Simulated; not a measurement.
# Si₂GeH (doublet): correlated methods under varied settings

Aim: run Si₂GeH (doublet) at one geometry under a spread of methods and options, and see what each costs and gives.

Method: the settings change from run to run; program: unnamed code, Gaussian basis.

18 further runs of the same task are left out: 9 that didn't finish, 9 set aside as unsound or not needed. Runs told in other sessions of the task aren't counted.

## (1) What is computed

The geometry is a PBE0/def2-TZVP stationary point (not a proven minimum). No spin-orbit coupling is included. The filled d shell of Ge may be among the frozen orbitals whatever the setting's name suggests.

4 atoms, charge 0, spin multiplicity 2.

Atoms are counted from 1 here; the program's logs count them from 0.

Bond lengths: Ge1–Si2 2.208 Å, Ge1–Si3 2.436 Å, Si2–Si3 2.320 Å, Si2–H4 1.492 Å. Angles: Si2–Ge1–Si3 59.7°, Ge1–Si2–Si3 65.0°, Ge1–Si2–H4 166.2°, Si3–Si2–H4 128.8°, Ge1–Si3–Si2 55.3°.

## (2) MRCISD+Q(7,5)/STO-3G

in.yaml reads:

```yaml
crystal:
  periodic: [false, false, false]
  atoms:
    - {symbol: Ge, position_ang: [0.000000, -0.013103, 0.894450]}
    - {symbol: Si, position_ang: [0.000000, 1.131060, -0.994011]}
    - {symbol: Si, position_ang: [0.000000, -1.175645, -1.245854]}
    - {symbol: H, position_ang: [0.000000, 2.186645, -2.048862]}
basis:
  gaussian: {orbitals: STO-3G, point_charges: [{charge: 0.50, position_ang: [4.081, -0.712, 0.145]}]}
magnetization: {spin_polarized: false, initial_magnetization: 1}
correlation: {method: fic_mrcisd_q, electrons: outside_noble_gas, active_space: {window: {electrons: 7, orbitals: 5}}}
scf: {lower_state_search: light}
```

The run is started by

```bash
$ dft run in.yaml --threads 1 --pin off --events-out ev --progress --plain --max-ram 2393MiB
```

The program printed, shortened:

```text
Functional definition: HF
  name "HF"
  cite "Fock, Z. Phys. 61, 126 (1930) doi:10.1007/BF01340294"
  parent pbe
[...]
379 factors; integrals over basis functions are off by at most 2.1e-5 eV
[...]
mean field -71385.09469762 eV, -2623.3538435827 hartree, gradient 7.4e-6 eV, S^2 0.750000; 6 other end points of the search recorded, 0 dependent functions left out
reference -71385.09469762 eV, -2623.3538435827 hartree; 31, 30 occupied and 6, 7 virtual orbitals, 379 factors
state -71386.03016355 eV, -2623.3882213212 hartree
contracted CI cycle   1: correlation 0.00000000 eV, 0.0000000000 hartree, residual 9.97e0 eV
contracted CI cycle   2: correlation -2.99201658 eV, -0.1099545814 hartree, residual 2.39e0 eV
contracted CI cycle   3: correlation -3.20577527 eV, -0.1178100682 hartree, residual 7.92e-1 eV
contracted CI cycle   4: correlation -3.22967257 eV, -0.1186882777 hartree, residual 3.04e-1 eV
contracted CI cycle   5: correlation -3.23361905 eV, -0.1188333084 hartree, residual 1.18e-1 eV
contracted CI cycle   6: correlation -3.23417073 eV, -0.1188535821 hartree, residual 4.48e-2 eV
contracted CI cycle   7: correlation -3.23424402 eV, -0.1188562756 hartree, residual 1.62e-2 eV
contracted CI cycle   8: correlation -3.23425363 eV, -0.1188566286 hartree, residual 5.50e-3 eV
contracted CI cycle   9: correlation -3.23425469 eV, -0.1188566677 hartree, residual 1.89e-3 eV
contracted CI cycle  10: correlation -3.23425482 eV, -0.1188566722 hartree, residual 6.42e-4 eV
state -71386.03016355 eV, -2623.3882213212 hartree; corrected -71389.66204036 eV, -2623.5216903322 hartree
Total energy: -71389.66204036 eV, -2623.5216903322 hartree
```

Run time: 2 s. Hardware: 1 thread of Arm Neoverse V1, shared host.

From the report: 50 determinants; active occupations 2.00, 1.98, 1.88, 1.02, 0.12.

## (3) NEVPT2(3,8)/STO-3G

in.yaml reads:

```yaml
crystal:
  periodic: [false, false, false]
  atoms:
    - {symbol: Ge, position_ang: [0.000000, -0.013103, 0.894450]}
    - {symbol: Si, position_ang: [0.000000, 1.131060, -0.994011]}
    - {symbol: Si, position_ang: [0.000000, -1.175645, -1.245854]}
    - {symbol: H, position_ang: [0.000000, 2.186645, -2.048862]}
basis:
  gaussian: {orbitals: STO-3G}
magnetization: {spin_polarized: false, initial_magnetization: 1}
correlation: {method: sc_nevpt2, electrons: outside_noble_gas, active_space: {window: {electrons: 3, orbitals: 8}}}
scf: {lower_state_search: off}
output: {forces: true}
```

Launched as before.

The program printed, shortened:

```text
Functional definition: HF
  name "HF"
  cite "Fock, Z. Phys. 61, 126 (1930) doi:10.1007/BF01340294"
  parent pbe
[...]
379 factors; integrals over basis functions are off by at most 2.1e-5 eV
[...]
mean field -71385.11591120 eV, -2623.3546231672 hartree, gradient 5.0e-6 eV, S^2 0.750000; 0 other end points of the search recorded, 0 dependent functions left out
reference -71385.11591120 eV, -2623.3546231672 hartree; 31, 30 occupied and 6, 7 virtual orbitals, 379 factors
state -71386.23255349 eV, -2623.3956590144 hartree
state -71386.23255349 eV, -2623.3956590144 hartree; corrected -71388.56999438 eV, -2623.4815583829 hartree
[...]
Total energy: -71388.56999438 eV, -2623.4815583829 hartree
Atom 0 at     0.000000    -0.013103     0.894450 Å, force     0.000000     0.686287    -3.211770 eV/Å
Atom 1 at     0.000000     1.131060    -0.994011 Å, force    -0.000000    -1.387612     1.038119 eV/Å
Atom 2 at     0.000000    -1.175645    -1.245854 Å, force     0.000000     1.388141     1.278396 eV/Å
Atom 3 at     0.000000     2.186645    -2.048862 Å, force    -0.000000    -0.686816     0.895255 eV/Å
Dipole moment:     0.000000     0.157931    -0.108307 e Å
Checks for a lower state left out: stability, starts, cluster_reference, orbital_swaps, neighbouring_geometries, increment
```

Wall time 1.4 s (1 thread of Arm Neoverse V1, shared host).

From the report: 110 determinants; active occupations 1.87, 0.98, 0.09, 0.04, 0.02, 0.00, 0.00, 0.00.

## (4) MP2 on UHF/cc-pVDZ

in.yaml reads:

```yaml
crystal:
  periodic: [false, false, false]
  atoms:
    - {symbol: Ge, position_ang: [0.000000, -0.013103, 0.894450]}
    - {symbol: Si, position_ang: [0.000000, 1.131060, -0.994011]}
    - {symbol: Si, position_ang: [0.000000, -1.175645, -1.245854]}
    - {symbol: H, position_ang: [0.000000, 2.186645, -2.048862]}
basis:
  gaussian: {orbitals: cc-pVDZ}
magnetization: {spin_polarized: true, initial_magnetization: 1}
correlation: {method: mp2, electrons: outside_noble_gas}
```

The command is unchanged.

The program printed, shortened:

```text
Functional definition: HF
  name "HF"
  cite "Fock, Z. Phys. 61, 126 (1930) doi:10.1007/BF01340294"
  parent pbe
[...]
741 factors; integrals over basis functions are off by at most 1.1e-3 eV
[...]
mean field -72210.62256463 eV, -2653.6914331320 hartree, gradient 3.7e-6 eV, S^2 0.787881; 13 other end points of the search recorded, 0 dependent functions left out
24 core orbitals not correlated: weight in the atoms' cores, before any rotation towards them, 1.000 or more for the frozen orbitals, at most 0.000 for the correlated occupied ones
reference -72210.62256463 eV, -2653.6914331320 hartree; 7, 6 occupied and 37, 38 virtual orbitals, 741 factors
second order -6.70105968 eV of doubles, -0.00000000 eV of singles
Total energy: -72217.32362430 eV, -2653.9376925331 hartree
```

Wall time 11 s (1 thread of Arm Neoverse V1, shared host).

From the report: ⟨S²⟩ of the determinant 0.788 (pure doublet: 0.75).

## (5) HF (UHF)/cc-pVDZ

in.yaml: that of step 4 with these lines changed.

```diff
@@ -10,2 +10,4 @@
 magnetization: {spin_polarized: true, initial_magnetization: 1}
-correlation: {method: mp2, electrons: outside_noble_gas}
+hamiltonian: {xc: hf}
+accuracy: high
+output: {orbitals: {seedname: orbitals}}
```

Launched as before.

The program printed, shortened:

```text
Functional definition: HF
  name "HF"
  cite "Fock, Z. Phys. 61, 126 (1930) doi:10.1007/BF01340294"
  parent pbe
[...]
1432 factors; integrals over basis functions are off by at most 4.4e-9 eV
[...]
mean field -72210.62266013 eV, -2653.6914366418 hartree, gradient 2.5e-8 eV, S^2 0.787882; 3 other end points of the search recorded, 0 dependent functions left out
reference -72210.62266013 eV, -2653.6914366418 hartree; 31, 30 occupied and 37, 38 virtual orbitals, 1432 factors
Total energy: -72210.62266013 eV, -2653.6914366418 hartree
```

Wall time 10 s (1 thread of Arm Neoverse V1, shared host).

From the report: ⟨S²⟩ of the determinant 0.788 (pure doublet: 0.75).

## (6) CISD/cc-pVDZ

in.yaml: that of step 5 with these lines changed.

```diff
@@ -9,5 +9,5 @@
   gaussian: {orbitals: cc-pVDZ}
-magnetization: {spin_polarized: true, initial_magnetization: 1}
-hamiltonian: {xc: hf}
+magnetization: {spin_polarized: false, initial_magnetization: 1}
+correlation: {active_space: {ras: {orbitals: [6, 1, 37], electrons: 13, max_holes: 2, max_particles: 2}, fixed_orbitals: true}}
 accuracy: high
-output: {orbitals: {seedname: orbitals}}
+output: {forces: true}
```

Launched as before.

The program printed, shortened:

```text
Functional definition: HF
  name "HF"
  cite "Fock, Z. Phys. 61, 126 (1930) doi:10.1007/BF01340294"
  parent pbe
[...]
1432 factors; integrals over basis functions are off by at most 4.4e-9 eV
[...]
mean field -72210.45362225 eV, -2653.6852246143 hartree, gradient 9.3e-8 eV, S^2 0.750000; 11 other end points of the search recorded, 0 dependent functions left out
reference -72210.45362225 eV, -2653.6852246143 hartree; 31, 30 occupied and 37, 38 virtual orbitals, 1432 factors
state -72217.24181342 eV, -2653.9346860386 hartree
[...]
Total energy: -72217.24181342 eV, -2653.9346860386 hartree
Atom 0 at     0.000000    -0.013103     0.894450 Å, force    -0.000000     0.006688     0.499546 eV/Å
Atom 1 at     0.000000     1.131060    -0.994011 Å, force     0.000000     0.526035    -0.254398 eV/Å
Atom 2 at     0.000000    -1.175645    -1.245854 Å, force     0.000000    -0.506468    -0.296885 eV/Å
Atom 3 at     0.000000     2.186645    -2.048862 Å, force    -0.000000    -0.026256     0.051737 eV/Å
Dipole moment:    -0.000000     0.221621     0.019535 e Å
```

It took 24 s on 1 thread of Arm Neoverse V1, shared host; peak memory 0.28 GiB.

From the report: 67,617 determinants.

## (7) BCCD(T) on UHF/cc-pVDZ

in.yaml reads:

```yaml
crystal:
  periodic: [false, false, false]
  atoms:
    - {symbol: Ge, position_ang: [0.000000, -0.013103, 0.894450]}
    - {symbol: Si, position_ang: [0.000000, 1.131060, -0.994011]}
    - {symbol: Si, position_ang: [0.000000, -1.175645, -1.245854]}
    - {symbol: H, position_ang: [0.000000, 2.186645, -2.048862]}
basis:
  gaussian: {orbitals: cc-pVDZ}
magnetization: {spin_polarized: true, initial_magnetization: 1}
correlation: {method: bccd_t, electrons: outside_noble_gas, diis_vectors: 1}
accuracy: high
```

Launched as before.

The program printed, shortened:

```text
Functional definition: HF
  name "HF"
  cite "Fock, Z. Phys. 61, 126 (1930) doi:10.1007/BF01340294"
  parent pbe
[...]
1432 factors; integrals over basis functions are off by at most 4.4e-9 eV
[...]
mean field -72210.62266013 eV, -2653.6914366418 hartree, gradient 2.5e-8 eV, S^2 0.787882; 25 other end points of the search recorded, 0 dependent functions left out
determinant -72210.62266013 eV, -2653.6914366418 hartree, with singles and doubles -72218.22218136 eV, -2653.9707138958 hartree
determinant -72210.13737619 eV, -2653.6736027860 hartree, with singles and doubles -72217.71676647 eV, -2653.9521402412 hartree
determinant -72209.62893981 eV, -2653.6549180934 hartree, with singles and doubles -72216.94850597 eV, -2653.9239071885 hartree
determinant -72209.02082052 eV, -2653.6325701219 hartree, with singles and doubles -72216.00443633 eV, -2653.8892132692 hartree
[...]
determinant -72208.11155240 eV, -2653.5991551348 hartree, with singles and doubles -72215.16343445 eV, -2653.8583070202 hartree
determinant -72210.62266013 eV, -2653.6914366418 hartree, with singles and doubles -72218.23358160 eV, -2653.9711328471 hartree
determinant -72210.13737619 eV, -2653.6736027860 hartree, with singles and doubles -72217.71496369 eV, -2653.9520739904 hartree
24 core orbitals not correlated: weight in the atoms' cores, before any rotation towards them, 1.000 or more for the frozen orbitals, at most 0.000 for the correlated occupied ones
reference -72210.62266013 eV, -2653.6914366418 hartree; 7, 6 occupied and 37, 38 virtual orbitals, 1432 factors
second order -6.70110083 eV of doubles, -0.00000000 eV of singles
cycle   1  -7.58310342 eV  change    2.8e-2 eV  update   1.7e-2
[...]
cycle 159  -7.58867757 eV  change   2.1e-10 eV  update   1.2e-9
perturbative correction -0.50883469 eV, -0.0186993299 hartree
Total energy: -72218.72017239 eV, -2653.9890147287 hartree
```

Run time: 1.7 min. Hardware: 1 thread of Arm Neoverse V1, shared host; peak memory 0.31 GiB.

From the report: ⟨S²⟩ of the determinant 0.788 (pure doublet: 0.75); correlation -8.0975 eV; largest double amplitude 0.07.

## (8) All runs side by side

Where basis and cores are those of an earlier RCCSDT(Q)/cc-pVDZ run (-72218.8012 eV), and the records show the same count of frozen orbitals and kind of state, the miss against it is given; a blank cell means that this couldn't be shown.

```tsv
level	correlated	functions	energy (eV)	from RCCSDT(Q) (meV)	time
MRCISD+Q(7,5)/STO-3G (beside a point charge)	outside noble gas	37	-71389.6620		2 s
NEVPT2(3,8)/STO-3G	outside noble gas	37	-71388.5700		1.4 s
MP2 on UHF/cc-pVDZ	outside noble gas	68	-72217.3236	1477.6	11 s
HF (UHF)/cc-pVDZ		68	-72210.6227	8178.6	10 s
CISD/cc-pVDZ	outside noble gas	68	-72217.2418	1559.4	24 s
BCCD(T) on UHF/cc-pVDZ	outside noble gas	68	-72218.7202	81.0	1.7 min
```

## (9) Outcome

| quantity | value |
| --- | --- |
| runs | 6 |
| quickest | NEVPT2(3,8)/STO-3G, 1.4 s |
| slowest | BCCD(T) on UHF/cc-pVDZ, 1.7 min |

What this shows: Total energies in different bases, with other cores or another treatment of relativity can't be set against each other. «valence» and «outside noble gas» are the program's key words; the logs give how many orbitals each freezes, and for Ga to Kr the 3d shell needn't follow the word's plain sense. BCCD(T) on UHF/cc-pVDZ took 74 times as long as NEVPT2(3,8)/STO-3G; the jobs differ in more than the method. Among the correlated runs with a miss given, it spans +81 to +1559 meV. Hartree-Fock, CASSCF and CASCI lack dynamic correlation by design.
